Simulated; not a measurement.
# MnH2O2: magnetic order and moments, part 3 of 4

Aim, for MnH2O2: find which magnetic order is lowest.

DFT PBE, scalar-relativistic, plane waves, PAW for the base; runs at other levels say so in their headings and inputs. Earlier steps stand in the parts before. Steps at another level of theory say so in their titles or inputs.

**6. Start: ferromagnetic, with U = 6 eV**

Contents of input.yaml:

```yaml
crystal:
  lattice:
    - [3.6067629179, 0.0, 0.0]
    - [-1.803381459, 3.1235483124, 0.0]
    - [0.0, 0.0, 4.467537]
  atoms:
    - { symbol: Mn, position: [0.3333333333, 0.6666666667, 0.977243], spin: 4.0 }
    - { symbol: H, position: [0.0, 0.0, 0.017037] }
    - { symbol: H, position: [0.6666666667, 0.3333333333, 0.425462] }
    - { symbol: O, position: [0.0, 0.0, 0.795794] }
    - { symbol: O, position: [0.6666666667, 0.3333333333, 0.206939] }
basis:
  ecutwfc: 420
kpoints:
  mp_grid: { grid: [12, 12, 6] }
hamiltonian:
  xc: pbe
  hubbard: { sites: [{ species: Mn, l: d, u_eff: 6.0 }] }
scf:
  occupations: { method: gaussian, width: 0.05 }
output:
  forces: true
  stress: true
  eigenvalues: true
  populations: true
magnetization:
  spin_polarized: true
```

The run is started by

```sh
dft run input.yaml --threads 1 --pin off --max-ram 2560MiB --backend cpu --events-out ev --progress --plain --runs-dir out
```

Standard output:

```text
Warning: RAYON_NUM_THREADS=1 ignored (pool sized by the plan → 1); use --threads N
Mn: projections on atomic orbitals take those of the free atom [Ne] 3s2 3p6 3d5 4s2, of charge +0.00 (hamiltonian.pseudopotentials.projection_atoms); the dataset's partial waves leave at most 9.0e-7 of an orbital's norm unspanned inside its sphere
H: projections on atomic orbitals take those of the free atom 1s1, of charge +0.00 (hamiltonian.pseudopotentials.projection_atoms); the dataset's partial waves leave at most 1.2e-11 of an orbital's norm unspanned inside its sphere
O: projections on atomic orbitals take those of the free atom [He] 2s2 2p4, of charge +0.00 (hamiltonian.pseudopotentials.projection_atoms); the dataset's partial waves leave at most 1.9e-8 of an orbital's norm unspanned inside its sphere
Engine: dft, aarch64-unknown-linux-gnu
Pseudopotentials: kind: paw
Pseudopotential: Mn, paw, valence charge 15, recommended cutoff 420 eV (normal), Mn.paw
Pseudopotential: H, paw, valence charge 1, recommended cutoff 420 eV (normal), H.paw
Pseudopotential: O, paw, valence charge 6, recommended cutoff 420 eV (normal), O.paw
Functional definition: PBE
  parameter kappa = 0.804
  parameter beta = 0.06672455060314922
  exchange = pbe_x(kappa = kappa, mu = beta*pi^2/3)
  correlation = pbe_c(beta = beta)
Crystal: 5 atoms, lattice volume = 50.331 Å³
Basis set: ecut = 420 eV, 987 PW (Γ), exchange–correlation on 50×50×60 points (8 copies of the dense FFT grid, shifted against one another)
Bands: 22, of which v1, the nominal top of the filled ones, is band 15 counted from 1 (14 counted from 0)
Symmetry: 6 space group operations
Space group: P3m1 (ITA 156), of the structure as read, at distance tolerance 3.7e-5 Å
Magnetic group: BNS 156.49 (UNI 1279), of the structure as read, at distance tolerance 3.7e-5 Å
k-points: 100 of 864 (time reversal used)
Non-local potential: Mn, projectors of the file, l = 0: 3, l = 1: 2, l = 2: 3, l = 3: 1
Non-local potential: H, projectors of the file, l = 0: 2, l = 1: 1
Non-local potential: O, projectors of the file, l = 0: 2, l = 1: 2, l = 2: 1
PAW form: soft (Blöchl's): semilocal exchange-correlation on the pseudo side does not see the compensation charge
PAW one-centre angular grid: Mn, 590 points (default); XC on 64 Gauss nodes
PAW one-centre angular grid: H, 110 points (default); XC on 64 Gauss nodes
PAW one-centre angular grid: O, 110 points (default); XC on 64 Gauss nodes
Initial density: superposition of atomic densities (chi_scale 0.1, normalization cell, long waves kept (reshape's long-wave potential 0.07 eV rms))
Starting moments: Σ|m| = 4 μB on 1 of 5 sites
Initial wavefunctions: pseudopotential atomic-orbital guess
Functional: x = pbe(κ = 0.804, μ = 0.2195149727645171), c = pbe(β = 0.06672455060314922)
SCF iter   1: F=—  HF=-5067.579463 eV  |F-HF|=—  |Δ(HF+E_count)|=         —  Δρ=1.31e-1 (↑1.31e-1 ↓8.52e-2)  dr2=2.10e1  dr2_m=5.87e-1  M=4.782 μB ∫|m|=4.782 μB  β_m=1.00  ethr=3.10e-3  ⟨swp⟩=5.7  Hψ=18906  notcnv=0
preconditioner: auto → Kerker (q_TF=auto, 2.489 Å⁻¹)  [metal: Δε(μ)=0.001 eV  Ē_g=13.510 eV  σ=0.050 eV  W_gap=0.01  n_scr=20 (ndim 8)  ℏωp=24.0 eV  f_vac=0.016  D(μ)=5.54/eV (n_scr^D=72)]
spin=Collinear: Kerker preconditioning applied to the charge; magnetization (m = ρ↑ − ρ↓) channel mixes plain (no charge-response kernel on spin).
SCF iter   2: F=—  HF=-5064.722074 eV  |F-HF|=—  |Δ(HF+E_count)|=    2.86e0  Δρ=7.24e-2 (↑7.24e-2 ↓3.31e-2)  dr2=3.34e0  dr2_m=8.32e-1  M=5.000 μB ∫|m|=5.003 μB  β_m=1.00  ethr=3.10e-3  ⟨swp⟩=3.0  Hψ=11007  notcnv=0  defer=307
preconditioner: auto → Resta (q_TF=auto, 2.489 Å⁻¹)  ε∞=3.9  [insulator: Δε(μ)=2.868 eV  Ē_g=14.038 eV  σ=0.050 eV  W_gap=1.00  n_scr=20 (ndim 8)  ℏωp=24.0 eV  f_vac=0.006  D(μ)=0.00/eV (n_scr^D=0)  ε∞_Penn≈3.9]
spin=Collinear: Resta preconditioning applied to the charge; magnetization (m = ρ↑ − ρ↓) channel mixes plain (no charge-response kernel on spin).
SCF iter   3: F=—  HF=-5064.056619 eV  |F-HF|=—  |Δ(HF+E_count)|=   6.65e-1  Δρ=2.35e-2 (↑2.35e-2 ↓1.77e-2)  dr2=1.10e0  dr2_m=2.36e-2  M=5.000 μB ∫|m|=5.003 μB  β_m=1.00  ethr=3.10e-3  ⟨swp⟩=2.6  Hψ=8032  notcnv=0  defer=313
SCF iter   4: F=—  HF=-5063.997336 eV  |F-HF|=—  |Δ(HF+E_count)|=   5.93e-2  Δρ=1.37e-2 (↑1.37e-2 ↓8.40e-3)  dr2=1.93e-1  dr2_m=7.75e-3  M=5.000 μB ∫|m|=5.004 μB  β_m=1.00  ethr=3.10e-3  ⟨swp⟩=2.7  Hψ=8457  notcnv=0  defer=303
SCF iter   5: F=—  HF=-5064.138531 eV  |F-HF|=—  |Δ(HF+E_count)|=   1.41e-1  Δρ=5.03e-3 (↑4.07e-3 ↓5.03e-3)  dr2=2.55e-2  dr2_m=1.51e-3  M=5.000 μB ∫|m|=5.003 μB  β_m=0.30  ethr=6.64e-4  ⟨swp⟩=3.0  Hψ=8865  notcnv=0  defer=295
Mixer restart at iter 5: flushing history
spin-set hold released at iteration 5 (site moments contracting): the magnetisation degrees of freedom join the quasi-Newton model from the next iteration; the mixer history was flushed
SCF iter   6: F=—  HF=-5064.196215 eV  |F-HF|=—  |Δ(HF+E_count)|=   5.77e-2  Δρ=3.54e-3 (↑2.80e-3 ↓3.54e-3)  dr2=1.14e-2  dr2_m=1.09e-3  M=5.000 μB ∫|m|=5.004 μB  β_m=0.65  ethr=8.79e-5  ⟨swp⟩=2.0  Hψ=5976  notcnv=0  defer=295
SCF iter   7: F=—  HF=-5064.259839 eV  |F-HF|=—  |Δ(HF+E_count)|=   6.36e-2  Δρ=1.80e-3 (↑1.17e-3 ↓1.80e-3)  dr2=3.25e-3  dr2_m=2.38e-4  M=5.000 μB ∫|m|=5.004 μB  β_m=0.59  ethr=3.93e-5  ⟨swp⟩=2.1  Hψ=7615  notcnv=0  defer=295
SCF iter   8: F=—  HF=-5064.259710 eV  |F-HF|=—  |Δ(HF+E_count)|=   1.29e-4  Δρ=6.03e-4 (↑6.03e-4 ↓4.59e-4)  dr2=2.70e-4  dr2_m=9.03e-5  M=5.000 μB ∫|m|=5.004 μB  β_m=0.79  ethr=1.12e-5  ⟨swp⟩=2.0  Hψ=6297  notcnv=0  defer=295
SCF iter   9: F=—  HF=-5064.260204 eV  |F-HF|=—  |Δ(HF+E_count)|=   4.94e-4  Δρ=2.84e-4 (↑2.84e-4 ↓2.11e-4)  dr2=8.76e-5  dr2_m=2.83e-6  M=5.000 μB ∫|m|=5.003 μB  β_m=0.70  ethr=9.31e-7  ⟨swp⟩=2.1  Hψ=7007  notcnv=0  defer=295
SCF iter  10: F=—  HF=-5064.260222 eV  |F-HF|=—  |Δ(HF+E_count)|=   1.80e-5  Δρ=8.12e-5 (↑8.12e-5 ↓7.09e-5)  dr2=1.11e-5  dr2_m=5.76e-7  M=5.000 μB ∫|m|=5.003 μB  β_m=0.83  ethr=3.02e-7  ⟨swp⟩=2.0  Hψ=6374  notcnv=0  defer=295
SCF iter  11: F=—  HF=-5064.260234 eV  |F-HF|=—  |Δ(HF+E_count)|=   1.25e-5  Δρ=3.90e-5 (↑3.56e-5 ↓3.90e-5)  dr2=3.01e-6  dr2_m=8.23e-9  M=5.000 μB ∫|m|=5.003 μB  β_m=0.81  ethr=3.81e-8  ⟨swp⟩=2.0  Hψ=6223  notcnv=0  defer=295
SCF iter  12: F=—  HF=-5064.260236 eV  |F-HF|=—  |Δ(HF+E_count)|=   1.97e-6  Δρ=2.96e-5 (↑2.96e-5 ↓7.46e-6)  dr2=3.57e-7  dr2_m=8.98e-8  M=5.000 μB ∫|m|=5.003 μB  β_m=0.77  ethr=1.04e-8  ⟨swp⟩=2.2  Hψ=6227  notcnv=0  defer=295
SCF iter  13: F=-5064.260236 eV  HF=-5064.260236 eV  |F-HF|=2.11e-8  |Δ(HF+E_count)|=   1.39e-7  Δρ=2.92e-6 (↑2.88e-6 ↓2.92e-6)  dr2=1.32e-8  dr2_m=1.78e-9  M=5.000 μB ∫|m|=5.003 μB  ethr=3.45e-10  ⟨swp⟩=10.1  Hψ=22406  notcnv=0
SCF 1 converged in 13 iterations: F = -5064.260236 eV  dr2 = 1.32e-8
SCF converged after 13 iterations
Magnetization: 5.0000 μB (17.0000 up, 12.0000 down)
Absolute magnetization: 5.0034 μB (∫|ρ↑−ρ↓|, with the PAW one-centre terms)
Spin contamination: 0.0072 ħ² per cell (⟨S²⟩ above its minimum at these occupations)
Per-site moments (μB) at R_I (Å): [(4.203961894423309, 0.8621005646753154), (-0.00019435568383254984, 0.40771965650253755), (0.0017043090012560558, 0.40270707998853755), (0.02247328802836204, 0.40771965650253755), (0.016705432280930146, 0.40270707998853755)]
Free energy (F): -5064.260236 eV
Harris-Foulkes:  -5064.260236 eV  (|F-HF|=2.11e-8)
Internal energy: -5064.260236 eV  (E = F + TS)
E sigma→0 (E₀):  -5064.260236 eV
Fermi energy:    5.471666 eV
--- Per-component energies (eV) ---
  E_band       = -443.614135
  E_kinetic    = 674.763778
  E_local      = -3638.864770  (includes V_loc(G=0)·N_el)
  E_nonlocal   = 354.962889
  E_hartree    = 1457.514822
  E_xc         = -274.937293
  E_vxc        = -351.134242  (∫ρ·V_xc dr)
  E_hubbard    = 0.556111  (on-site DFT+U / exact-exchange correction)
  E_vhub       = -14.380468  (the Hubbard potential's part of the band-sum identity)
  E_paw        = -1625.832367  (= ΣΔE_a)
  E_vpaw       = -383.993022  (= ΣTr[D̂ρ^β])
  E_aug_tail   = 0.002358  (compensation charges beyond the density's cutoff)
  E_ewald      = -2012.425763
  E_smearing   = -0.000000  (= −TS)
  E_closure    = 0.000000  (closes the sum)
  Σ components = -5064.260236   (vs F -5064.260236, Δ=0.00e0)
--- Forces (eV/Å), atoms counted from 1 ---
  atom   1  Mn     0.00000000    -0.00000000    -0.07755624
  atom   2  H     -0.00000000     0.00000000    -0.09487358
  atom   3  H     -0.00000000     0.00000000    -0.17808628
  atom   4  O      0.00000000    -0.00000000     0.13893290
  atom   5  O      0.00000000    -0.00000000     0.21160130
  max |Σ_I F_I| component: 1.81e-5 eV/Å
--- Stress (GPa, compression-positive) ---
        2.356876       0.000000      -0.000000
        0.000000       2.356876       0.000000
       -0.000000       0.000000       0.543909
  P = ⅓ Tr σ = 1.7526 GPa (17.526 kbar)
--- Band table (eV; the first three rows and the last of 200) ---
  k-point 0 ↑: bands = ["-76.1154", "-44.9266", "-44.8329", "-44.8329", "-14.7456", "-13.3298", "-2.6882", "-1.4923", "-1.4923", "-0.0983", "-0.0983", "0.0714", "0.6045", "3.0809", "3.0809", "4.2841", "4.2841", "6.4377", "10.4837", "15.1575", "16.3379", "16.3379"]
  k-point 1 ↑: bands = ["-76.1154", "-44.9266", "-44.8329", "-44.8329", "-14.7144", "-13.3698", "-2.5768", "-1.4866", "-1.4866", "-0.1700", "-0.1046", "-0.1046", "0.6172", "3.0553", "3.0553", "4.3145", "4.3145", "6.8214", "10.4618", "14.6457", "16.3338", "16.3338"]
  k-point 2 ↑: bands = ["-76.1154", "-44.9267", "-44.8329", "-44.8329", "-14.6460", "-13.4556", "-2.2847", "-1.4756", "-1.4756", "-0.6869", "-0.1171", "-0.1171", "0.6331", "3.0059", "3.0059", "4.3712", "4.3712", "7.7809", "10.0696", "14.0949", "16.3430", "16.3430"]
  k-point 99 ↓: bands = ["-70.9911", "-39.9149", "-39.8082", "-39.8055", "-14.0544", "-13.4890", "-1.4080", "-1.3662", "0.9878", "2.2293", "2.4909", "2.5836", "10.2382", "10.3693", "10.3695", "10.6927", "10.7248", "12.6302", "13.2606", "13.6614", "14.0977", "15.5587"]
Occupation matrices written to <dir>
--- Löwdin populations: 5 sites ---
  site symbol       q [e]    m [muB]
     0     Mn     13.6038     4.8426
     1      H      0.7045     0.0007
     2      H      0.6224     0.0030
     3      O      6.9186     0.0742
     4      O      6.9362     0.0533
  spilling = 0.007400 (of n_electrons = 29.000000)
```

Wall time 34 s (1 thread of Arm Neoverse V2, shared host); peak memory 0.54 GiB.

This run gives -1012.8520 eV/atom at zero smearing, pressure 1.75 GPa, largest force 0.212 eV/Å and a gap of 1.93 eV on the mesh. Site moments in spheres: Mn +4.20 μB; cell moment 5.00 μB.

**7. Magnetic start with r2SCAN: no spin polarisation**

Contents of input.yaml:

```yaml
crystal:
  lattice:
    - [3.6067629179, 0.0, 0.0]
    - [-1.803381459, 3.1235483124, 0.0]
    - [0.0, 0.0, 4.467537]
  atoms:
    - { symbol: Mn, position: [0.3333333333, 0.6666666667, 0.977243] }
    - { symbol: H, position: [0.0, 0.0, 0.017037] }
    - { symbol: H, position: [0.6666666667, 0.3333333333, 0.425462] }
    - { symbol: O, position: [0.0, 0.0, 0.795794] }
    - { symbol: O, position: [0.6666666667, 0.3333333333, 0.206939] }
basis:
  ecutwfc: 500
kpoints:
  mp_grid: { grid: [12, 12, 6] }
hamiltonian:
  xc: r2scan
scf:
  occupations: { method: gaussian, width: 0.02 }
output:
  forces: true
  stress: true
  eigenvalues: true
```

The run is started by

```sh
dft run input.yaml --threads 1 --pin off --max-ram 2560MiB --backend cpu --events-out ev --progress --plain --runs-dir out
```

Standard output:

```text
Warning: RAYON_NUM_THREADS=1 ignored (pool sized by the plan → 1); use --threads N
[... 2 set-up lines as earlier in the session ...]
Pseudopotential: Mn, paw, valence charge 15, recommended cutoff 500 eV (meta_gga), Mn.paw
Pseudopotential: H, paw, valence charge 1, recommended cutoff 500 eV (meta_gga), H.paw
Pseudopotential: O, paw, valence charge 6, recommended cutoff 500 eV (meta_gga), O.paw
Functional definition: r2SCAN
  parameter k0 = 0.174
  parameter k1 = 0.065
  parameter a1 = 4.9479
  exchange = r2scan_x(k0 = k0, k1 = k1, a1 = a1)
  correlation = r2scan_c
Crystal: 5 atoms, lattice volume = 50.331 Å³
Basis set: ecut = 500 eV, 1301 PW (Γ), exchange–correlation on 108×108×144 points (64 copies of the dense FFT grid, shifted against one another)
Bands: 20, of which v1, the nominal top of the filled ones, is band 15 counted from 1 (14 counted from 0)
[... 2 set-up lines as earlier in the session ...]
k-points: 100 of 864 (time reversal used)
[... 4 set-up lines as earlier in the session ...]
PAW frozen core: Mn, regenerated for the run's functional (the file was generated under x = pbe(κ = 0.804, μ = 0.2195149727645171), c = pbe(β = 0.06672455060314922))
PAW frozen core: O, regenerated for the run's functional (the file was generated under x = pbe(κ = 0.804, μ = 0.2195149727645171), c = pbe(β = 0.06672455060314922))
PAW one-centre angular grid: Mn, 590 points (default); XC on 160 Gauss nodes
PAW one-centre angular grid: H, 302 points (default); XC on 160 Gauss nodes
PAW one-centre angular grid: O, 302 points (default); XC on 160 Gauss nodes
Initial density: superposition of atomic densities (neutral atoms: chi_scale 0, normalization atom), corrected by the library's trained network
[... 1 set-up line as earlier in the session ...]
Functional: x = r2scan, c = r2scan; τ floored in thin density (d = 2e-4 eV/Å³)
SCF iter   1: F=—  HF=-5069.813541 eV  |F-HF|=—  |Δ(HF+E_count)|=         —  Δρ=4.04e-2  dr2=3.90e-1  dr2_τ=2.81e-1  ethr=1.77e-3  ⟨swp⟩=5.4  Hψ=8502  notcnv=0
preconditioner: auto → LDOS  [metal: Δε(μ)=0.003 eV  Ē_g=11.570 eV  σ=0.020 eV  W_gap=0.09  n_scr=20 (ndim 8)  ℏωp=24.0 eV  f_vac=0.128  D(μ)=12.34/eV (n_scr^D=248)  β→1.0]
SCF iter   2: F=—  HF=-5069.948798 eV  |F-HF|=—  |Δ(HF+E_count)|=   1.35e-1  Δρ=6.38e-2  dr2=6.47e-1  dr2_τ=2.61e-2  ethr=1.34e-3  ⟨swp⟩=3.0  Hψ=4696  notcnv=0  defer=100
SCF iter   3: F=—  HF=-5069.842175 eV  |F-HF|=—  |Δ(HF+E_count)|=   1.07e-1  Δρ=1.67e-2  dr2=9.32e-2  dr2_τ=7.99e-3  ethr=1.34e-3  ⟨swp⟩=2.0  Hψ=2279  notcnv=0  defer=100
SCF iter   4: F=—  HF=-5069.844718 eV  |F-HF|=—  |Δ(HF+E_count)|=   2.54e-3  Δρ=1.63e-2  dr2=6.32e-2  dr2_τ=1.66e-3  ethr=3.21e-4  ⟨swp⟩=2.0  Hψ=2316  notcnv=0  defer=100
SCF iter   5: F=—  HF=-5069.846000 eV  |F-HF|=—  |Δ(HF+E_count)|=   1.28e-3  Δρ=6.96e-3  dr2=1.49e-2  dr2_τ=1.22e-3  ethr=2.18e-4  ⟨swp⟩=2.1  Hψ=3156  notcnv=0  defer=100
SCF iter   6: F=—  HF=-5069.844920 eV  |F-HF|=—  |Δ(HF+E_count)|=   1.08e-3  Δρ=1.27e-2  dr2=2.36e-2  dr2_τ=1.14e-3  ethr=5.15e-5  ⟨swp⟩=3.0  Hψ=3985  notcnv=0  defer=100
SCF iter   7: F=—  HF=-5069.842991 eV  |F-HF|=—  |Δ(HF+E_count)|=   1.93e-3  Δρ=5.85e-3  dr2=4.39e-3  dr2_τ=1.78e-4  ethr=5.15e-5  ⟨swp⟩=2.0  Hψ=2325  notcnv=0  defer=100
SCF iter   8: F=—  HF=-5069.844768 eV  |F-HF|=—  |Δ(HF+E_count)|=   1.78e-3  Δρ=3.26e-3  dr2=2.08e-3  dr2_τ=1.22e-4  ethr=1.51e-5  ⟨swp⟩=2.0  Hψ=3647  notcnv=0  defer=100
SCF iter   9: F=—  HF=-5069.843702 eV  |F-HF|=—  |Δ(HF+E_count)|=   1.07e-3  Δρ=5.98e-3  dr2=4.86e-3  dr2_τ=2.08e-4  ethr=7.18e-6  ⟨swp⟩=2.2  Hψ=2790  notcnv=0  defer=100  recentre
SCF iter  10: F=—  HF=-5069.844365 eV  |F-HF|=—  |Δ(HF+E_count)|=   6.63e-4  Δρ=1.47e-3  dr2=3.04e-4  dr2_τ=1.39e-5  ethr=7.18e-6  ⟨swp⟩=3.0  Hψ=3753  notcnv=0  defer=100
SCF iter  11: F=—  HF=-5069.844408 eV  |F-HF|=—  |Δ(HF+E_count)|=   4.35e-5  Δρ=5.44e-5  dr2=9.69e-7  dr2_τ=2.85e-7  ethr=1.05e-6  ⟨swp⟩=1.0  Hψ=1991  notcnv=0  defer=100
SCF iter  12: F=—  HF=-5069.844396 eV  |F-HF|=—  |Δ(HF+E_count)|=   1.23e-5  Δρ=1.82e-5  dr2=1.01e-7  dr2_τ=6.32e-9  ethr=3.34e-9  ⟨swp⟩=2.8  Hψ=3566  notcnv=0  defer=100
SCF iter  13: F=-5069.844396 eV  HF=-5069.844396 eV  |F-HF|=4.64e-9  |Δ(HF+E_count)|=   2.75e-9  Δρ=5.96e-6  dr2=1.02e-8  dr2_τ=5.35e-10  ethr=3.45e-10  ⟨swp⟩=9.0  Hψ=8788  notcnv=0
SCF 1 converged in 13 iterations: F = -5069.844396 eV  dr2 = 1.02e-8
SCF converged after 13 iterations
Free energy (F): -5069.844396 eV
Harris-Foulkes:  -5069.844396 eV  (|F-HF|=4.64e-9)
Internal energy: -5069.842451 eV  (E = F + TS)
E sigma→0 (E₀):  -5069.843424 eV
Entropy (-TS):   -0.001945 eV (-0.389 meV/atom)
Fermi energy:    5.216634 eV
--- Per-component energies (eV) ---
  E_band       = -456.724020
  E_kinetic    = 677.444059
  E_local      = -3635.454114  (includes V_loc(G=0)·N_el)
  E_nonlocal   = 348.250852
  E_hartree    = 1456.550996
  E_xc         = -269.120785
  E_vxc        = -390.965803  (∫ρ·V_xc dr)
  E_paw        = -1634.741941  (= ΣΔE_a)
  E_vpaw       = -395.183442  (= ΣTr[D̂ρ^β])
  E_aug_tail   = 0.001170  (compensation charges beyond the density's cutoff)
  E_vtau       = 26.077421  (kinetic-family band-sum trace: ∫τ·v_τ [+ j·A + Jᵃ·Aᵃ] dr)
  E_ewald      = -2012.425763
  E_core_change = -0.346925  (= ΣΔE_core)
  E_smearing   = -0.001945  (= −TS)
  E_closure    = -0.000000  (closes the sum)
  Σ components = -5069.844396   (vs F -5069.844396, Δ=0.00e0)
--- Forces (eV/Å), atoms counted from 1 ---
  atom   1  Mn     0.00000000    -0.00000000     0.49107071
  atom   2  H     -0.00000000     0.00000000    -0.07026811
  atom   3  H     -0.00000000     0.00000000    -0.47661308
  atom   4  O      0.00000000    -0.00000000     1.14227581
  atom   5  O     -0.00000000     0.00000000    -1.08646224
  max |Σ_I F_I| component: 3.10e-6 eV/Å
--- Stress (GPa, compression-positive) ---
      -20.463543      -0.000000      -0.000000
       -0.000000     -20.463543       0.000000
       -0.000000       0.000000     -11.681934
  P = ⅓ Tr σ = -17.5363 GPa (-175.363 kbar)
--- Band table (eV; the first three rows and the last of 100) ---
  k-point 0: bands = ["-76.4450", "-44.0563", "-43.9542", "-43.9542", "-16.5635", "-15.3029", "-3.1690", "-0.9015", "0.3212", "0.3212", "2.1334", "2.1334", "4.8262", "4.8262", "5.1604", "6.9693", "7.3656", "7.3656", "10.9278", "15.8464"]
  k-point 1: bands = ["-76.4450", "-44.0564", "-43.9542", "-43.9542", "-16.5322", "-15.3406", "-3.0694", "-1.1098", "0.3405", "0.3405", "2.1082", "2.1082", "4.8170", "4.8170", "5.2231", "7.3083", "7.3813", "7.3813", "10.9317", "15.2098"]
  k-point 2: bands = ["-76.4451", "-44.0564", "-43.9542", "-43.9542", "-16.4629", "-15.4227", "-2.7910", "-1.5888", "0.3807", "0.3807", "2.0566", "2.0566", "4.7986", "4.7986", "5.3252", "7.4127", "7.4127", "8.2314", "10.5630", "14.5084"]
  k-point 99: bands = ["-76.4444", "-44.0549", "-43.9640", "-43.9617", "-16.0661", "-15.5486", "-2.5051", "-2.4776", "-0.0326", "0.9434", "1.3922", "1.4702", "4.8520", "5.1449", "5.2244", "6.6635", "6.8087", "12.1381", "13.1737", "13.3758"]
```

Wall time 26 s (1 thread of Arm Neoverse V2, shared host); peak memory 0.5 GiB.

This run gives -1013.9687 eV/atom at zero smearing, pressure -17.54 GPa, largest force 1.142 eV/Å and no gap on the mesh.

[end of part 3 of 4]
